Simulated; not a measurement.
# C2H6F2InN: single points with varied inputs

How do the results and run time of C2H6F2InN respond when the settings are drawn wide?

Computed with an electronic-structure code, Gaussian basis. Level: the settings change from run to run.

## 1. The molecule

The geometry comes from an earlier relaxation with PBE0-D4 in a triple-zeta def2 set; it is a stationary point, not always the lowest conformer. In takes a core potential in def2 sets; no spin-orbit term is included.

SMILES `C[N](C)[In]([F])[F]`, 12 atoms, charge 0, spin multiplicity 1.

Atoms are counted from 1 here; the program's logs count them from 0.

Bond lengths: C1–N2 1.444 Å, C1–H7 1.099 Å, C1–H8 1.100 Å, C1–H9 1.092 Å, N2–C3 1.444 Å, N2–In4 1.984 Å, C3–H10 1.092 Å, C3–H11 1.100 Å, C3–H12 1.099 Å, In4–F5 1.937 Å, In4–F6 1.937 Å. Angles: N2–C1–H7 110.1°, N2–C1–H8 112.4°, N2–C1–H9 111.3°, H7–C1–H8 107.4°, H7–C1–H9 107.6°, H8–C1–H9 107.9°, C1–N2–C3 113.8°, C1–N2–In4 121.8°, C3–N2–In4 121.9°, N2–C3–H10 111.3°, N2–C3–H11 112.4°, N2–C3–H12 110.1°, H10–C3–H11 107.9°, H10–C3–H12 107.6°, H11–C3–H12 107.4°, N2–In4–F5 123.5°, N2–In4–F6 123.1°, F5–In4–F6 113.1°.

Geometry (Å):

```xyz
12

C    -0.4701   -0.6503    1.2208
N     0.1154    0.0394    0.0956
C     1.1060   -0.7371   -0.6115
In   -0.7453    1.6316   -0.7171
F    -0.0986    2.4905   -2.3283
F    -2.1984    2.5962    0.1260
H     0.3083   -0.9115    1.9510
H    -0.9701   -1.5844    0.9255
H    -1.2038   -0.0233    1.7312
H     1.5297   -0.1736   -1.4452
H     0.6953   -1.6758   -1.0116
H     1.9315   -1.0017    0.0635
```

## 2. revPBE0/def2-SVP

Set apart from the defaults: charge -1, multiplicity 2, coordinates scaled by 1.25, a point charge of 2.00 e beside it, D3(BJ) with three-body dispersion, high accuracy.

in.yaml

```yaml
crystal:
  periodic: [false, false, false]
  atoms:
    - {symbol: C, position_ang: [-0.587564, -0.812831, 1.526002]}
    - {symbol: N, position_ang: [0.144247, 0.049238, 0.119501]}
    - {symbol: C, position_ang: [1.382510, -0.921313, -0.764416]}
    - {symbol: In, position_ang: [-0.931610, 2.039555, -0.896344]}
    - {symbol: F, position_ang: [-0.123290, 3.113075, -2.910326]}
    - {symbol: F, position_ang: [-2.748054, 3.245203, 0.157470]}
    - {symbol: H, position_ang: [0.385420, -1.139381, 2.438725]}
    - {symbol: H, position_ang: [-1.212603, -1.980530, 1.156898]}
    - {symbol: H, position_ang: [-1.504760, -0.029172, 2.164063]}
    - {symbol: H, position_ang: [1.912167, -0.217046, -1.806472]}
    - {symbol: H, position_ang: [0.869128, -2.094688, -1.264508]}
    - {symbol: H, position_ang: [2.414409, -1.252148, 0.079406]}
basis:
  gaussian: {orbitals: def2-SVP, point_charges: [{charge: 2.00, position_ang: [6.794, -0.188, 0.597]}]}
total_charge: -1
magnetization: {spin_polarized: true, initial_magnetization: 1}
hamiltonian: {xc: {name: revPBE0}, dispersion: d3bjatm}
accuracy: high
```

Started as:

```sh
$ dft run in.yaml --threads 4 --pin off --events-out ev --progress --plain --max-ram 11315MiB
```

Standard output:

```text
Functional definition: revPBE0
  name "revPBE0"
  cite "Zhang & Yang, Phys. Rev. Lett. 80, 890 (1998) doi:10.1103/PhysRevLett.80.890"
  cite "Adamo & Barone, J. Chem. Phys. 110, 6158 (1999) doi:10.1063/1.478522"
  cite "Perdew, Burke & Ernzerhof, Phys. Rev. Lett. 77, 3865 (1996) doi:10.1103/PhysRevLett.77.3865"
  parameter a = 0.25
  parameter kappa = 1.245
  parameter beta = 0.06672455060314922
  exchange = (1 - a)*pbe_x(kappa = kappa, mu = beta*pi^2/3) + a*exact_x
  correlation = pbe_c(beta = beta)
3011 factors; integrals over basis functions are off by at most 6.0e-8 eV
mean field evaluation 1: about -14252.8070 eV, gradient 2.6e1 eV
mean field evaluation 2: about -14239.2157 eV, gradient 6.6e1 eV
mean field evaluation 4: about -14255.7857 eV, gradient 6.4e0 eV
mean field evaluation 8: about -14256.1239 eV, gradient 8.5e-1 eV
mean field evaluation 16: about -14256.1300 eV, gradient 1.1e-2 eV
mean field evaluation 32: about -14256.1301 eV, gradient 5.7e-6 eV
mean field -14256.13005170 eV, -523.9031162480 hartree, gradient 3.1e-8 eV, S^2 0.761622; 0 other end points of the search recorded, 0 dependent functions left out
reference -14256.13005692 eV, -523.9031164399 hartree; 33, 32 occupied and 93, 94 virtual orbitals, 3011 factors
Total energy: -14256.60026514 eV, -523.9203962733 hartree
```

Run time: 12 s. Hardware: 4 threads of Arm Neoverse V2, shared host; peak memory 0.96 GiB.

⟨S²⟩ 0.762.

## 3. PBE-QIDH/def2-mTZVP

in.yaml

```yaml
crystal:
  periodic: [false, false, false]
  atoms:
    - {symbol: C, position_ang: [-0.470051, -0.650265, 1.220802]}
    - {symbol: N, position_ang: [0.115398, 0.039391, 0.095601]}
    - {symbol: C, position_ang: [1.106008, -0.737051, -0.611533]}
    - {symbol: In, position_ang: [-0.745288, 1.631644, -0.717075]}
    - {symbol: F, position_ang: [-0.098632, 2.490460, -2.328261]}
    - {symbol: F, position_ang: [-2.198443, 2.596162, 0.125976]}
    - {symbol: H, position_ang: [0.308336, -0.911505, 1.950980]}
    - {symbol: H, position_ang: [-0.970083, -1.584424, 0.925518]}
    - {symbol: H, position_ang: [-1.203808, -0.023338, 1.731250]}
    - {symbol: H, position_ang: [1.529734, -0.173637, -1.445178]}
    - {symbol: H, position_ang: [0.695302, -1.675750, -1.011606]}
    - {symbol: H, position_ang: [1.931527, -1.001718, 0.063525]}
basis:
  gaussian: {orbitals: def2-mTZVP}
hamiltonian: {xc: {name: PBE-QIDH}}
output: {forces: true}
```

Same command.

Standard output (excerpt; [...] marks lines left out):

```text
Functional definition: PBE-QIDH
  name "PBE-QIDH"
  cite "Brémond, Sancho-García, Pérez-Jiménez & Adamo, J. Chem. Phys. 141, 031101 (2014) doi:10.1063/1.4890314"
  cite "Perdew, Burke & Ernzerhof, Phys. Rev. Lett. 77, 3865 (1996) doi:10.1103/PhysRevLett.77.3865"
[...]
1453 factors; integrals over basis functions are off by at most 9.6e-4 eV
[...]
mean field -14243.99725919 eV, -523.4572443472 hartree, gradient 3.9e-6 eV, S^2 0.000000; 0 other end points of the search recorded, 0 dependent functions left out
9 core orbitals not correlated: weight in the atoms' cores, before any rotation towards them, 1.000 or more for the frozen orbitals, at most 0.000 for the correlated occupied ones
reference -14243.99727707 eV, -523.4572450042 hartree; 23, 23 occupied and 117, 117 virtual orbitals, 1453 factors
second order -29.98850902 eV of doubles, -0.00000000 eV of singles
[...]
Atom 2 at     1.106008    -0.737051    -0.611533 Å, force     0.165245    -0.168318    -0.049388 eV/Å
Atom 3 at    -0.745288     1.631644    -0.717075 Å, force     0.041373    -0.037293     0.040465 eV/Å
Atom 4 at    -0.098632     2.490460    -2.328261 Å, force     0.056086     0.039458    -0.123226 eV/Å
Atom 5 at    -2.198443     2.596162     0.125976 Å, force    -0.110938     0.048949     0.070279 eV/Å
Atom 6 at     0.308336    -0.911505     1.950980 Å, force    -0.139718     0.052707    -0.137755 eV/Å
Atom 7 at    -0.970083    -1.584424     0.925518 Å, force     0.092541     0.170206     0.035842 eV/Å
Atom 8 at    -1.203808    -0.023338     1.731250 Å, force     0.119112    -0.096755    -0.084181 eV/Å
Atom 9 at     1.529734    -0.173637    -1.445178 Å, force    -0.070117    -0.085339     0.134788 eV/Å
Atom 10 at     0.695302    -1.675750    -1.011606 Å, force     0.056925     0.172188     0.077130 eV/Å
Atom 11 at     1.931527    -1.001718     0.063525 Å, force    -0.153745     0.053613    -0.119957 eV/Å
Dipole moment:     0.272179    -0.746299     0.263785 e Å
```

It took 12 s on 4 threads of Arm Neoverse V2, shared host.

Largest force 0.241 eV/Å, dipole 4.02 D.

## 4. RPBE/def2-TZVPD

Edit in.yaml of step 3 so:

```diff
@@ -16,4 +16,4 @@
 basis:
-  gaussian: {orbitals: def2-mTZVP}
-hamiltonian: {xc: {name: PBE-QIDH}}
+  gaussian: {orbitals: def2-TZVPD}
+hamiltonian: {xc: {name: RPBE}}
 output: {forces: true}
```

The command is unchanged.

Standard output (excerpt; [...] marks lines left out):

```text
Functional definition: RPBE
  name "RPBE"
  cite "Hammer, Hansen & Nørskov, Phys. Rev. B 59, 7413 (1999) doi:10.1103/PhysRevB.59.7413"
  cite "Perdew, Burke & Ernzerhof, Phys. Rev. Lett. 77, 3865 (1996) doi:10.1103/PhysRevLett.77.3865"
[...]
1658 factors; their error is unknown
[...]
mean field -14275.91675973 eV, -524.6302643563 hartree, gradient 2.3e-5 eV, S^2 0.000000; 0 other end points of the search recorded, 0 dependent functions left out
[...]
reference -14275.91682174 eV, -524.6302666349 hartree; 32, 32 occupied and 269, 269 virtual orbitals, 1658 factors
Total energy: -14275.91682174 eV, -524.6302666349 hartree
Atom 0 at    -0.470051    -0.650265     1.220802 Å, force    -0.187825    -0.098745     0.243917 eV/Å
Atom 1 at     0.115398     0.039391     0.095601 Å, force     0.191644     0.044741     0.162262 eV/Å
Atom 2 at     1.106008    -0.737051    -0.611533 Å, force     0.207208    -0.120277    -0.217311 eV/Å
Atom 3 at    -0.745288     1.631644    -0.717075 Å, force     0.004688    -0.243214     0.013281 eV/Å
Atom 4 at    -0.098632     2.490460    -2.328261 Å, force     0.300699     0.405673    -0.729433 eV/Å
Atom 5 at    -2.198443     2.596162     0.125976 Å, force    -0.655629     0.454536     0.386902 eV/Å
Atom 6 at     0.308336    -0.911505     1.950980 Å, force     0.196324    -0.078298     0.210525 eV/Å
Atom 7 at    -0.970083    -1.584424     0.925518 Å, force    -0.148634    -0.266370    -0.045894 eV/Å
Atom 8 at    -1.203808    -0.023338     1.731250 Å, force    -0.185092     0.134139     0.146068 eV/Å
Atom 9 at     1.529734    -0.173637    -1.445178 Å, force     0.122714     0.118382    -0.212292 eV/Å
Atom 10 at     0.695302    -1.675750    -1.011606 Å, force    -0.080551    -0.269998    -0.125539 eV/Å
Atom 11 at     1.931527    -1.001718     0.063525 Å, force     0.234455    -0.080568     0.167515 eV/Å
Dipole moment:     0.274532    -0.700778     0.264204 e Å
```

It took 5.5 s on 4 threads of Arm Neoverse V2, shared host.

Largest force 0.887 eV/Å, dipole 3.83 D.

## 5. r2SCAN0/def2-TZVP

Options: charge -1, multiplicity 2, atoms shaken by 0.15 Å, high accuracy, the search for lower states set to off.

in.yaml

```yaml
crystal:
  periodic: [false, false, false]
  atoms:
    - {symbol: C, position_ang: [-0.852866, -0.651767, 1.250177]}
    - {symbol: N, position_ang: [-0.116646, 0.049078, 0.300717]}
    - {symbol: C, position_ang: [1.275030, -0.901466, -0.590625]}
    - {symbol: In, position_ang: [-0.907324, 1.328523, -0.608744]}
    - {symbol: F, position_ang: [-0.225316, 2.492096, -2.055773]}
    - {symbol: F, position_ang: [-1.996565, 2.692443, 0.057881]}
    - {symbol: H, position_ang: [0.347182, -1.017087, 1.960590]}
    - {symbol: H, position_ang: [-0.833904, -1.331859, 1.086460]}
    - {symbol: H, position_ang: [-0.981171, 0.111517, 1.440086]}
    - {symbol: H, position_ang: [1.757989, -0.201864, -1.254072]}
    - {symbol: H, position_ang: [0.861574, -1.524295, -0.993103]}
    - {symbol: H, position_ang: [1.971156, -1.019157, -0.031176]}
basis:
  gaussian: {orbitals: def2-TZVP}
total_charge: -1
magnetization: {spin_polarized: true, initial_magnetization: 1}
hamiltonian: {xc: {name: r2SCAN0}}
accuracy: high
scf: {lower_state_search: off}
output: {forces: true}
```

Launched as before.

Standard output (excerpt; [...] marks lines left out):

```text
Functional definition: r2SCAN0
  name "r2SCAN0"
  cite "Bursch, Neugebauer, Ehlert & Grimme, J. Chem. Phys. 156, 134105 (2022) doi:10.1063/5.0086040"
  cite "Furness, Kaplan, Ning, Perdew & Sun, J. Phys. Chem. Lett. 11, 8208 (2020) doi:10.1021/acs.jpclett.0c02405"
  cite "Furness, Kaplan, Ning, Perdew & Sun, J. Phys. Chem. Lett. 11, 9248 (2020) doi:10.1021/acs.jpclett.0c03077"
  parent r2scan
[...]
4480 factors; integrals over basis functions are off by at most 4.5e-8 eV
[...]
mean field -14252.71684272 eV, -523.7776831314 hartree, gradient 9.8e-8 eV, S^2 0.766701; 0 other end points of the search recorded, 0 dependent functions left out
[...]
reference -14252.71685313 eV, -523.7776835139 hartree; 33, 32 occupied and 208, 209 virtual orbitals, 4480 factors
Total energy: -14252.71685313 eV, -523.7776835139 hartree
[...]
Atom 4 at    -0.225316     2.492096    -2.055773 Å, force     0.788515     0.220859    -0.344263 eV/Å
Atom 5 at    -1.996565     2.692443     0.057881 Å, force    -1.750403     2.501740     1.806312 eV/Å
Atom 6 at     0.347182    -1.017087     1.960590 Å, force    -2.661223     0.689888     0.264548 eV/Å
Atom 7 at    -0.833904    -1.331859     1.086460 Å, force    -2.931220   -45.569783   -10.632398 eV/Å
Atom 8 at    -0.981171     0.111517     1.440086 Å, force    -8.173379    21.457931     9.738805 eV/Å
Atom 9 at     1.757989    -0.201864    -1.254072 Å, force    -0.803488     0.562468    -0.799555 eV/Å
Atom 10 at     0.861574    -1.524295    -0.993103 Å, force    -7.911449   -12.568573    -7.661860 eV/Å
Atom 11 at     1.971156    -1.019157    -0.031176 Å, force     7.641725    -2.454446     7.903138 eV/Å
Dipole moment:     0.529048    -0.739877     0.318246 e Å
Checks for a lower state left out: stability, starts, cluster_reference, orbital_swaps, neighbouring_geometries, increment
```

It took 64 s on 4 threads of Arm Neoverse V2, shared host; peak memory 1.7 GiB.

Largest force 46.885 eV/Å, ⟨S²⟩ 0.767.

## 6. BHLYP/def2-TZVPP

This run has D3(BJ) dispersion.

in.yaml

```yaml
crystal:
  periodic: [false, false, false]
  atoms:
    - {symbol: C, position_ang: [-0.470051, -0.650265, 1.220802]}
    - {symbol: N, position_ang: [0.115398, 0.039391, 0.095601]}
    - {symbol: C, position_ang: [1.106008, -0.737051, -0.611533]}
    - {symbol: In, position_ang: [-0.745288, 1.631644, -0.717075]}
    - {symbol: F, position_ang: [-0.098632, 2.490460, -2.328261]}
    - {symbol: F, position_ang: [-2.198443, 2.596162, 0.125976]}
    - {symbol: H, position_ang: [0.308336, -0.911505, 1.950980]}
    - {symbol: H, position_ang: [-0.970083, -1.584424, 0.925518]}
    - {symbol: H, position_ang: [-1.203808, -0.023338, 1.731250]}
    - {symbol: H, position_ang: [1.529734, -0.173637, -1.445178]}
    - {symbol: H, position_ang: [0.695302, -1.675750, -1.011606]}
    - {symbol: H, position_ang: [1.931527, -1.001718, 0.063525]}
basis:
  gaussian: {orbitals: def2-TZVPP}
hamiltonian: {xc: {name: BHLYP}, dispersion: d3bj}
output: {forces: true}
```

Launched as before.

Standard output (excerpt; [...] marks lines left out):

```text
Functional definition: BHLYP
  name "BHLYP"
  cite "Becke, J. Chem. Phys. 98, 1372 (1993) doi:10.1063/1.464304"
  cite "Becke, Phys. Rev. A 38, 3098 (1988) doi:10.1103/PhysRevA.38.3098"
  cite "Lee, Yang & Parr, Phys. Rev. B 37, 785 (1988) doi:10.1103/PhysRevB.37.785"
[...]
1840 factors; their error is unknown
[...]
mean field -14268.22453025 eV, -524.3475801368 hartree, gradient 7.1e-6 eV, S^2 0.000000; 0 other end points of the search recorded, 0 dependent functions left out
[...]
reference -14268.22475735 eV, -524.3475884827 hartree; 32, 32 occupied and 257, 257 virtual orbitals, 1840 factors
Total energy: -14268.57166961 eV, -524.3603372728 hartree
Atom 0 at    -0.470051    -0.650265     1.220802 Å, force    -0.054272    -0.122466     0.228150 eV/Å
Atom 1 at     0.115398     0.039391     0.095601 Å, force    -0.089828    -0.028506    -0.075977 eV/Å
Atom 2 at     1.106008    -0.737051    -0.611533 Å, force     0.210809    -0.137145    -0.081460 eV/Å
Atom 3 at    -0.745288     1.631644    -0.717075 Å, force    -0.007595     0.125646    -0.009152 eV/Å
Atom 4 at    -0.098632     2.490460    -2.328261 Å, force    -0.084554    -0.108193     0.187578 eV/Å
Atom 5 at    -2.198443     2.596162     0.125976 Å, force     0.167431    -0.119924    -0.108419 eV/Å
Atom 6 at     0.308336    -0.911505     1.950980 Å, force    -0.242245     0.076135    -0.220381 eV/Å
Atom 7 at    -0.970083    -1.584424     0.925518 Å, force     0.154227     0.291198     0.074634 eV/Å
Atom 8 at    -1.203808    -0.023338     1.731250 Å, force     0.218822    -0.183714    -0.159397 eV/Å
Atom 9 at     1.529734    -0.173637    -1.445178 Å, force    -0.133438    -0.163414     0.248915 eV/Å
Atom 10 at     0.695302    -1.675750    -1.011606 Å, force     0.110205     0.293578     0.125842 eV/Å
Atom 11 at     1.931527    -1.001718     0.063525 Å, force    -0.249563     0.076805    -0.210333 eV/Å
Dipole moment:     0.267442    -0.730883     0.259106 e Å
```

It took 10 s on 4 threads of Arm Neoverse V2, shared host; peak memory 1 GiB.

Largest force 0.338 eV/Å, dipole 3.94 D.

## 7. B97M-V/ANO-RCC-VTZP

Set apart from the defaults: charge -1, multiplicity 2, atoms shaken by 0.03 Å, a point charge of 1.00 e beside it, the search for lower states set to full.

in.yaml

```yaml
crystal:
  periodic: [false, false, false]
  atoms:
    - {symbol: C, position_ang: [-0.427865, -0.643808, 1.211651]}
    - {symbol: N, position_ang: [0.130392, 0.053869, 0.115723]}
    - {symbol: C, position_ang: [1.134082, -0.758433, -0.588367]}
    - {symbol: In, position_ang: [-0.740028, 1.645046, -0.689181]}
    - {symbol: F, position_ang: [-0.088922, 2.523830, -2.305475]}
    - {symbol: F, position_ang: [-2.175063, 2.572408, 0.125490]}
    - {symbol: H, position_ang: [0.275438, -0.954652, 1.918119]}
    - {symbol: H, position_ang: [-1.029807, -1.538178, 0.920205]}
    - {symbol: H, position_ang: [-1.129746, -0.055014, 1.735433]}
    - {symbol: H, position_ang: [1.511404, -0.171440, -1.446407]}
    - {symbol: H, position_ang: [0.724293, -1.718085, -1.046433]}
    - {symbol: H, position_ang: [1.877540, -1.031038, 0.092480]}
basis:
  gaussian: {orbitals: ANO-RCC-VTZP, point_charges: [{charge: 1.00, position_ang: [5.121, -0.371, 0.699]}]}
total_charge: -1
magnetization: {spin_polarized: true, initial_magnetization: 1}
hamiltonian: {xc: {name: B97M-V}}
scf: {lower_state_search: full}
output: {forces: true}
```

The command is unchanged.

Standard output:

```text
Functional definition: B97M-V
  name "B97M-V"
  cite "Mardirossian & Head-Gordon, J. Chem. Phys. 142, 074111 (2015) doi:10.1063/1.4907719"
  cite "Becke, J. Chem. Phys. 107, 8554 (1997) doi:10.1063/1.475007"
  cite "Vydrov & Van Voorhis, J. Chem. Phys. 133, 244103 (2010) doi:10.1063/1.3521275"
  # Of w^i u^j: cxij and so on, Table III.
  parameter cx00 = 1.000
  parameter cx01 = 1.308
  parameter cx02 = 1.901
  parameter cx10 = 0.416
  parameter cx11 = 3.070
  parameter css00 = 1.000
  parameter css02 = -1.855
  parameter css10 = -5.668
  parameter css32 = -20.497
  parameter css42 = -20.364
  parameter cos00 = 1.000
  parameter cos01 = 1.573
  parameter cos03 = -6.298
  parameter cos10 = 2.535
  parameter cos32 = -6.427
  parameter b = 6.0
  parameter c = 0.01
  gx(w, u) = cx00 + cx01*u + cx02*u^2 + (cx10 + cx11*u)*w
  gss(w, u) = css00 + css02*u^2 + css10*w + (css32*w^3 + css42*w^4)*u^2
  gos(w, u) = cos00 + cos01*u + cos03*u^3 + cos10*w + cos32*w^3*u^2
  exchange = spin_sum(e_x_unif_s*gx(b97_w, b97_u_x))
  correlation = spin_sum(e_c_pw_mod_same_spin*gss(b97_w, b97_u_same))
      + integral(e_c_pw_mod_opposite_spin*gos(b97_w_opposite, b97_u_opposite)) + vv10(b, c)
2057 factors; their error is unknown
mean field evaluation 1: about -169099.3007 eV, gradient 4.3e1 eV
mean field evaluation 2: about -169049.5608 eV, gradient 1.0e2 eV
mean field evaluation 4: about -169107.0572 eV, gradient 1.3e1 eV
mean field evaluation 8: about -169108.1336 eV, gradient 3.2e0 eV
mean field evaluation 16: about -169108.2666 eV, gradient 2.7e0 eV
mean field evaluation 32: about -169108.2699 eV, gradient 1.4e-1 eV
mean field evaluation 64: about -169107.0065 eV, gradient 4.0e0 eV
mean field evaluation 96: about -168943.7877 eV, gradient 1.7e2 eV
a density is far from that of the atoms, so the factors are made again for it
1969 factors; integrals over basis functions are off by at most 8.4e-4 eV
mean field -169108.30185523 eV, -6214.6154674557 hartree, gradient 1.3e-5 eV, S^2 0.752146; 0 other end points of the search recorded, 0 dependent functions left out
the calculation of the forces begins
reference -169108.30197496 eV, -6214.6154718556 hartree; 47, 46 occupied and 255, 256 virtual orbitals, 1969 factors
Total energy: -169108.30197496 eV, -6214.6154718556 hartree
Relativity: scalar
Atom 0 at    -0.427865    -0.643808     1.211651 Å, force    -1.757754    -0.864121    -0.914556 eV/Å
Atom 1 at     0.130392     0.053869     0.115723 Å, force     1.117033    -0.965301    -0.532977 eV/Å
Atom 2 at     1.134082    -0.758433    -0.588367 Å, force    -1.953925     0.580699    -1.777787 eV/Å
Atom 3 at    -0.740028     1.645046    -0.689181 Å, force     0.905034    -0.342619    -0.774086 eV/Å
Atom 4 at    -0.088922     2.523830    -2.305475 Å, force     0.118037     0.100231    -0.222231 eV/Å
Atom 5 at    -2.175063     2.572408     0.125490 Å, force    -1.151453     0.738463     0.707882 eV/Å
Atom 6 at     0.275438    -0.954652     1.918119 Å, force     1.458705    -0.606855     0.870286 eV/Å
Atom 7 at    -1.029807    -1.538178     0.920205 Å, force     0.520468     0.204768    -0.012396 eV/Å
Atom 8 at    -1.129746    -0.055014     1.735433 Å, force    -0.729991     0.934366     0.616796 eV/Å
Atom 9 at     1.511404    -0.171440    -1.446407 Å, force     0.309435    -0.413481     0.685101 eV/Å
Atom 10 at     0.724293    -1.718085    -1.046433 Å, force     0.418074     0.889270     0.834137 eV/Å
Atom 11 at     1.877540    -1.031038     0.092480 Å, force     1.982086    -0.052613     0.820926 eV/Å
Dipole moment:    -3.013063     0.928569    -0.340042 e Å
```

It took 5.8 min on 4 threads of Arm Neoverse V2, shared host; peak memory 2.3 GiB.

Largest force 2.705 eV/Å, ⟨S²⟩ 0.752.

(Part 1 of 2 ends here.)
